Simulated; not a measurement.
# Te2Au: energies, forces and stress near the listed structure

A set of self-consistent runs on Te2Au under moves of single atoms, further strains and shifts, to map its energy surface near the listed cell.

Program: an electronic-structure code. Level of theory: DFT PBE, scalar-relativistic, plane waves, PAW. These are calculated values, not measurements.

1 further run of the same task is left out (set aside as unsound or not needed).

**1. The system as given**

It takes space group C2/m (No. 12, monoclinic). Conventional cell: a = 7.189 Å, b = 4.407 Å, c = 5.069 Å, α = 90.00°, β = 90.04°, γ = 90.00°. Te (site symmetry m) is surrounded by 3 Au at 2.67 to 2.97 Å. Around Au (site symmetry 2/m) lie 6 Te at 2.67 to 2.97 Å.

Structure file:

```xyz
3
Lattice="3.5945 -2.2035 0.0000 3.5945 2.2035 0.0000 -0.0035 0.0000 5.0690" Properties=species:S:1:pos:R:3 pbc="T T T"
Te    4.9464    0.0000    3.6101
Te    2.2391    0.0000    1.4589
Au    0.0000    0.0000    0.0000
```

The structure comes from the Crystallography Open Database.

**2. One atom moved**

The change: atom 3 (Au) moved by 0.23 Å.

The input, input.yaml:

```yaml
crystal:
  lattice:
    - [3.5945, -2.2035, 0.0]
    - [3.5945, 2.2035, 0.0]
    - [-0.00354, 0.0, 5.069]
  atoms:
    - { symbol: Te, position: [0.6884, 0.6884, 0.7122] }
    - { symbol: Te, position: [0.3116, 0.3116, 0.2878] }
    - { symbol: Au, position: [-0.0510551396, 0.0510551396, 0.0] }
basis:
  ecutwfc: 420
kpoints:
  mp_grid: { grid: [12, 12, 8] }
hamiltonian:
  xc: pbe
scf:
  occupations: { method: gaussian, width: 0.1 }
output:
  forces: true
  stress: true
  eigenvalues: true
```

On the command line:

```sh
$ dft run input.yaml --threads 1 --pin off --max-ram 1331MiB --backend cpu --events-out ev --progress --plain --runs-dir out
```

Output:

```text
Warning: RAYON_NUM_THREADS=1 ignored (pool sized by the plan → 1); use --threads N
Engine: dft, x86_64-unknown-linux-gnu
Pseudopotentials: kind: paw
Pseudopotential: Te, paw, valence charge 16, recommended cutoff 420 eV (normal), Te.paw
Pseudopotential: Au, paw, valence charge 19, recommended cutoff 420 eV (normal), Au.paw
Functional definition: PBE
  parameter kappa = 0.804
  parameter beta = 0.06672455060314922
  exchange = pbe_x(kappa = kappa, mu = beta*pi^2/3)
  correlation = pbe_c(beta = beta)
Crystal: 3 atoms, lattice volume = 80.298 Å³
Basis set: ecut = 420 eV, 1551 PW (Γ), exchange–correlation on 60×60×72 points (8 copies of the dense FFT grid, shifted against one another)
Bands: 31, of which v1, the nominal top of the filled ones, is band 26 counted from 1 (25 counted from 0)
Symmetry: 2 space group operations
Space group: C2 (ITA 5), of the structure as read, at distance tolerance 4.3e-5 Å
k-points: 320 of 1152 (time reversal used)
Non-local potential: Te, projectors of the file, l = 0: 2, l = 1: 2, l = 2: 2, l = 3: 2
Non-local potential: Au, projectors of the file, l = 0: 3, l = 1: 2, l = 2: 2, l = 3: 1
PAW form: soft (Blöchl's): semilocal exchange-correlation on the pseudo side does not see the compensation charge
PAW one-centre angular grid: Te, 590 points (default); XC on 64 Gauss nodes
PAW one-centre angular grid: Au, 590 points (default); XC on 64 Gauss nodes
Initial density: superposition of atomic densities (neutral atoms: chi_scale 0, normalization atom), corrected by the library's trained network
Initial wavefunctions: pseudopotential atomic-orbital guess
Functional: x = pbe(κ = 0.804, μ = 0.2195149727645171), c = pbe(β = 0.06672455060314922)
SCF iter   1: F=—  HF=-27109.326416 eV  |F-HF|=—  |Δ(HF+E_count)|=         —  Δρ=1.60e-3  dr2=1.54e-3  ethr=1.77e-3  ⟨swp⟩=6.7  Hψ=43120  notcnv=0
preconditioner: auto → LDOS  [metal: Δε(μ)=0.004 eV  Ē_g=9.318 eV  σ=0.100 eV  W_gap=0.02  n_scr=22 (ndim 8)  ℏωp=19.9 eV  f_vac=0.014  D(μ)=1.60/eV (n_scr^D=8)  β→1.0]
SCF iter   2: F=—  HF=-27109.327209 eV  |F-HF|=—  |Δ(HF+E_count)|=   7.93e-4  Δρ=6.23e-4  dr2=3.28e-4  ethr=3.01e-6  ⟨swp⟩=2.8  Hψ=21227  notcnv=0
SCF iter   3: F=—  HF=-27109.327136 eV  |F-HF|=—  |Δ(HF+E_count)|=   7.27e-5  Δρ=2.07e-4  dr2=3.63e-5  ethr=6.43e-7  ⟨swp⟩=2.0  Hψ=16513  notcnv=0
SCF iter   4: F=—  HF=-27109.327137 eV  |F-HF|=—  |Δ(HF+E_count)|=   2.41e-7  Δρ=5.81e-5  dr2=2.32e-6  ethr=7.13e-8  ⟨swp⟩=2.0  Hψ=16532  notcnv=0
SCF iter   5: F=—  HF=-27109.327137 eV  |F-HF|=—  |Δ(HF+E_count)|=   4.56e-7  Δρ=1.32e-5  dr2=1.11e-7  ethr=4.55e-9  ⟨swp⟩=2.0  Hψ=16524  notcnv=0
SCF iter   6: F=-27109.327137 eV  HF=-27109.327137 eV  |F-HF|=1.18e-8  |Δ(HF+E_count)|=   5.27e-8  Δρ=4.61e-6  dr2=2.11e-8  ethr=1.96e-10  ⟨swp⟩=8.8  Hψ=45288  notcnv=0
SCF 1 converged in 6 iterations: F = -27109.327137 eV  dr2 = 2.11e-8
SCF converged after 6 iterations
Free energy (F): -27109.327137 eV
Harris-Foulkes:  -27109.327137 eV  (|F-HF|=1.18e-8)
Internal energy: -27109.319150 eV  (E = F + TS)
E sigma→0 (E₀):  -27109.323143 eV
Entropy (-TS):   -0.007988 eV (-2.663 meV/atom)
Fermi energy:    12.125625 eV
--- Per-component energies (eV) ---
  E_band       = -806.338107
  E_kinetic    = 965.388941
  E_local      = -4730.102526  (includes V_loc(G=0)·N_el)
  E_nonlocal   = -547.952382
  E_hartree    = 2555.267142
  E_xc         = -476.829732
  E_vxc        = -483.820237  (∫ρ·V_xc dr)
  E_paw        = -19030.560538  (= ΣΔE_a)
  E_vpaw       = -1120.389301  (= ΣTr[D̂ρ^β])
  E_aug_tail   = 0.001032  (compensation charges beyond the density's cutoff)
  E_ewald      = -5844.531085
  E_smearing   = -0.007988  (= −TS)
  E_closure    = 0.000000  (closes the sum)
  Σ components = -27109.327137   (vs F -27109.327137, Δ=0.00e0)
--- Forces (eV/Å), atoms counted from 1 ---
  atom   1  Te    -0.03686332     0.40313280    -0.29533782
  atom   2  Te     0.03686332     0.40313280     0.29533782
  atom   3  Au    -0.00000000    -0.80616950    -0.00000000
  max |Σ_I F_I| component: 9.61e-5 eV/Å
--- Stress (GPa, compression-positive) ---
        3.903846      -0.000000       0.831570
       -0.000000       0.233846      -0.000000
        0.831571      -0.000000       2.441323
  P = ⅓ Tr σ = 2.1930 GPa (21.930 kbar)
--- Band table (eV; the first three rows and the last of 320) ---
  k-point 0: bands = ["-93.8920", "-45.4522", "-45.2720", "-45.2571", "-25.2764", "-25.2616", "-25.2498", "-25.2464", "-25.2237", "-25.2220", "-25.2057", "-25.2004", "-25.1966", "-25.1921", "-1.2634", "2.0152", "5.8292", "6.4109", "6.5506", "7.5632", "7.6213", "8.5438", "10.9293", "11.2980", "12.0604", "12.1991", "12.9829", "14.8189", "15.2574", "17.0359", "19.0910"]
  k-point 1: bands = ["-93.8920", "-45.4522", "-45.2720", "-45.2572", "-25.2759", "-25.2615", "-25.2498", "-25.2467", "-25.2240", "-25.2220", "-25.2059", "-25.2006", "-25.1962", "-25.1921", "-1.1870", "1.7774", "6.0231", "6.4256", "6.6057", "7.5539", "7.6229", "8.5952", "10.8210", "11.1804", "12.1501", "12.3484", "12.7633", "14.7266", "15.6800", "16.9505", "18.7701"]
  k-point 2: bands = ["-93.8920", "-45.4522", "-45.2720", "-45.2572", "-25.2748", "-25.2612", "-25.2500", "-25.2474", "-25.2245", "-25.2220", "-25.2062", "-25.2011", "-25.1955", "-25.1921", "-0.9619", "1.2269", "6.2891", "6.4946", "6.8372", "7.5332", "7.6296", "8.7903", "10.5833", "11.0002", "11.7555", "12.6917", "12.7259", "15.0269", "16.2398", "16.7820", "18.1011"]
  k-point 319: bands = ["-93.8920", "-45.4528", "-45.2723", "-45.2573", "-25.2741", "-25.2598", "-25.2499", "-25.2449", "-25.2253", "-25.2205", "-25.2062", "-25.2030", "-25.1937", "-25.1930", "0.2718", "1.1721", "5.9767", "6.7196", "6.9936", "7.0227", "7.6904", "7.7620", "8.0029", "10.3199", "10.5542", "10.8644", "11.8031", "16.5958", "17.5847", "19.4365", "20.2294"]
```

Run time: 1.9 min. Hardware: 1 thread of an x86-64 CPU, shared host; peak memory 0.8 GiB.

Sizes of the forces (eV/Å): Te1 0.50, Te2 0.50, Au3 0.81.

**3. A change within a subgroup**

The change: strain xx, yy, zz, yz, xz, xy = +1.5, -1.5, -1.5, +0.0, -0.1, +0.0 %; atoms moved by 0.10 Å root mean square, at most 0.12 Å.

The input, input.yaml:

```yaml
crystal:
  lattice:
    - [3.64963963, -2.171174655, -0.0021567]
    - [3.64963963, 2.171174655, -0.0021567]
    - [-0.0066357036, 0.0, 4.994741274]
  atoms:
    - { symbol: Te, position: [0.7041491936, 0.6984386504, 0.7274079327] }
    - { symbol: Te, position: [0.3015613496, 0.2958508064, 0.2725920673] }
    - { symbol: Au, position: [-0.0057105432, 0.0057105432, 0.0] }
basis:
  ecutwfc: 420
kpoints:
  mp_grid: { grid: [12, 12, 8] }
hamiltonian:
  xc: pbe
scf:
  occupations: { method: gaussian, width: 0.1 }
output:
  forces: true
  stress: true
  eigenvalues: true
  populations: true
```

On the command line:

```sh
$ dft run input.yaml --threads 1 --pin off --max-ram 1331MiB --backend cpu --events-out ev --progress --plain --runs-dir out
```

Output:

```text
Warning: RAYON_NUM_THREADS=1 ignored (pool sized by the plan → 1); use --threads N
[... 9 set-up lines as earlier in the session ...]
Crystal: 3 atoms, lattice volume = 79.157 Å³
Basis set: ecut = 420 eV, 1539 PW (Γ), exchange–correlation on 60×60×72 points (8 copies of the dense FFT grid, shifted against one another)
Bands: 31, of which v1, the nominal top of the filled ones, is band 26 counted from 1 (25 counted from 0)
[... 2 set-up lines as earlier in the session ...]
k-points: 320 of 1152 (time reversal used)
[... 8 set-up lines as earlier in the session ...]
SCF iter   1: F=—  HF=-27109.238491 eV  |F-HF|=—  |Δ(HF+E_count)|=         —  Δρ=1.75e-3  dr2=1.74e-3  ethr=1.77e-3  ⟨swp⟩=6.7  Hψ=43538  notcnv=0
preconditioner: auto → LDOS  [metal: Δε(μ)=0.016 eV  Ē_g=9.526 eV  σ=0.100 eV  W_gap=0.09  n_scr=22 (ndim 8)  ℏωp=20.0 eV  f_vac=0.014  D(μ)=1.36/eV (n_scr^D=8)  β→1.0]
SCF iter   2: F=—  HF=-27109.239474 eV  |F-HF|=—  |Δ(HF+E_count)|=   9.82e-4  Δρ=7.28e-4  dr2=5.30e-4  ethr=3.41e-6  ⟨swp⟩=2.6  Hψ=20934  notcnv=0
SCF iter   3: F=—  HF=-27109.239332 eV  |F-HF|=—  |Δ(HF+E_count)|=   1.42e-4  Δρ=2.38e-4  dr2=4.40e-5  ethr=1.04e-6  ⟨swp⟩=2.0  Hψ=16491  notcnv=0
SCF iter   4: F=—  HF=-27109.239317 eV  |F-HF|=—  |Δ(HF+E_count)|=   1.54e-5  Δρ=6.04e-5  dr2=2.25e-6  ethr=8.63e-8  ⟨swp⟩=2.0  Hψ=16495  notcnv=0
iter 5 did not close the SCF: its close was put off for the readings that it lacked (scf_convergence_deferred on its scf_iter line)
SCF iter   5: F=-27109.239317 eV  HF=-27109.239317 eV  |F-HF|=2.23e-8  |Δ(HF+E_count)|=   2.19e-7  Δρ=1.16e-5  dr2=8.43e-8  ethr=4.40e-9  ⟨swp⟩=2.0  Hψ=16518  notcnv=0
SCF iter   6: F=-27109.239317 eV  HF=-27109.239317 eV  |F-HF|=5.49e-9  |Δ(HF+E_count)|=   4.35e-8  Δρ=3.77e-6  dr2=1.09e-8  ethr=1.65e-10  ⟨swp⟩=6.7  Hψ=49623  notcnv=0
SCF 1 converged in 6 iterations: F = -27109.239317 eV  dr2 = 1.09e-8
SCF converged after 6 iterations
Free energy (F): -27109.239317 eV
Harris-Foulkes:  -27109.239317 eV  (|F-HF|=5.49e-9)
Internal energy: -27109.232515 eV  (E = F + TS)
E sigma→0 (E₀):  -27109.235916 eV
Entropy (-TS):   -0.006802 eV (-2.267 meV/atom)
Fermi energy:    12.508502 eV
--- Per-component energies (eV) ---
  E_band       = -796.758640
  E_kinetic    = 967.450291
  E_local      = -4783.098107  (includes V_loc(G=0)·N_el)
  E_nonlocal   = -548.041332
  E_hartree    = 2586.166267
  E_xc         = -477.825765
  E_vxc        = -485.158698  (∫ρ·V_xc dr)
  E_paw        = -19030.528329  (= ΣΔE_a)
  E_vpaw       = -1120.251797  (= ΣTr[D̂ρ^β])
  E_aug_tail   = 0.001055  (compensation charges beyond the density's cutoff)
  E_ewald      = -5823.356594
  E_smearing   = -0.006802  (= −TS)
  E_closure    = 0.000000  (closes the sum)
  Σ components = -27109.239317   (vs F -27109.239317, Δ=0.00e0)
--- Forces (eV/Å), atoms counted from 1 ---
  atom   1  Te    -0.81519707     0.05616300    -1.18000079
  atom   2  Te     0.81519707     0.05616300     1.18000079
  atom   3  Au    -0.00000000    -0.11229817     0.00000000
  max |Σ_I F_I| component: 2.78e-5 eV/Å
--- Stress (GPa, compression-positive) ---
        9.800718      -0.000000       3.948348
       -0.000000       2.537312      -0.000000
        3.948349      -0.000000       5.639476
  P = ⅓ Tr σ = 5.9925 GPa (59.925 kbar)
--- Band table (eV; the first three rows and the last of 320) ---
  k-point 0: bands = ["-93.7732", "-45.4266", "-45.1256", "-45.0926", "-25.0043", "-24.9913", "-24.9757", "-24.9606", "-24.9536", "-24.9483", "-24.9392", "-24.9364", "-24.9329", "-24.9239", "-1.1836", "2.3074", "5.7853", "6.3627", "6.4368", "7.7502", "7.7827", "8.8878", "10.8775", "11.4464", "12.6645", "12.9242", "13.6939", "14.8684", "15.1368", "16.8418", "19.6627"]
  k-point 1: bands = ["-93.7732", "-45.4266", "-45.1256", "-45.0926", "-25.0031", "-24.9909", "-24.9760", "-24.9612", "-24.9545", "-24.9488", "-24.9390", "-24.9361", "-24.9323", "-24.9242", "-1.1022", "2.0337", "5.9856", "6.4218", "6.4676", "7.7568", "7.7761", "8.9421", "10.8931", "11.2860", "12.7945", "12.8312", "13.4734", "14.8136", "15.5945", "16.7915", "19.2121"]
  k-point 2: bands = ["-93.7732", "-45.4266", "-45.1256", "-45.0926", "-24.9998", "-24.9900", "-24.9767", "-24.9637", "-24.9554", "-24.9501", "-24.9386", "-24.9357", "-24.9310", "-24.9250", "-0.8607", "1.4178", "6.1748", "6.5246", "6.7798", "7.7593", "7.7852", "9.1406", "10.9222", "10.9795", "12.1532", "13.1073", "13.3996", "15.2066", "16.1607", "16.7198", "18.3613"]
  k-point 319: bands = ["-93.7732", "-45.4272", "-45.1258", "-45.0927", "-24.9937", "-24.9880", "-24.9784", "-24.9693", "-24.9562", "-24.9515", "-24.9358", "-24.9351", "-24.9279", "-24.9264", "0.4413", "1.1750", "6.0429", "6.8126", "7.0654", "7.4725", "7.6847", "7.8251", "8.2889", "10.1211", "10.8873", "11.2365", "12.1246", "17.4221", "17.9447", "19.9826", "20.5433"]
--- Löwdin populations: 3 sites ---
  site symbol       q [e]
     0     Te     16.0930
     1     Te     16.0930
     2     Au     18.5531
  spilling = 0.005116 (of n_electrons = 51.000000)
```

Run time: 2.3 min. Hardware: 1 thread of an x86-64 CPU, shared host; peak memory 0.79 GiB.

Site by site:

| atom | Löwdin electrons |
| --- | --- |
| Te1 | 16.09 |
| Te2 | 16.09 |
| Au3 | 18.55 |

The Löwdin counts miss 0.26 of the 51 electrons, which the atomic orbitals do not span, so they are no charges.

Sizes of the forces (eV/Å): Te1 1.44, Te2 1.44, Au3 0.11.

**4. Summary of results**

| step | case | energy (meV/atom) | pressure (GPa) | largest force (eV/Å) | gap on the mesh (eV) |
| --- | --- | --- | --- | --- | --- |
| 2 | one atom moved | +0.0 | 2.2 | 0.81 | 0.00 |
| 3 | a change within a subgroup | +29.1 | 6.0 | 1.44 | 0.00 |

Energies are counted from step 2, with the smearing taken to zero. A gap of 0.00 means none on the mesh at this level.

**Reading.** Among the distorted cells of the listed formula and level the largest force, 1.44 eV/Å, comes in step 3, shared by 2 atoms. The distorted cells of the listed formula and level show no gap on the mesh. The runs treat Au, Te without spin-orbit coupling.
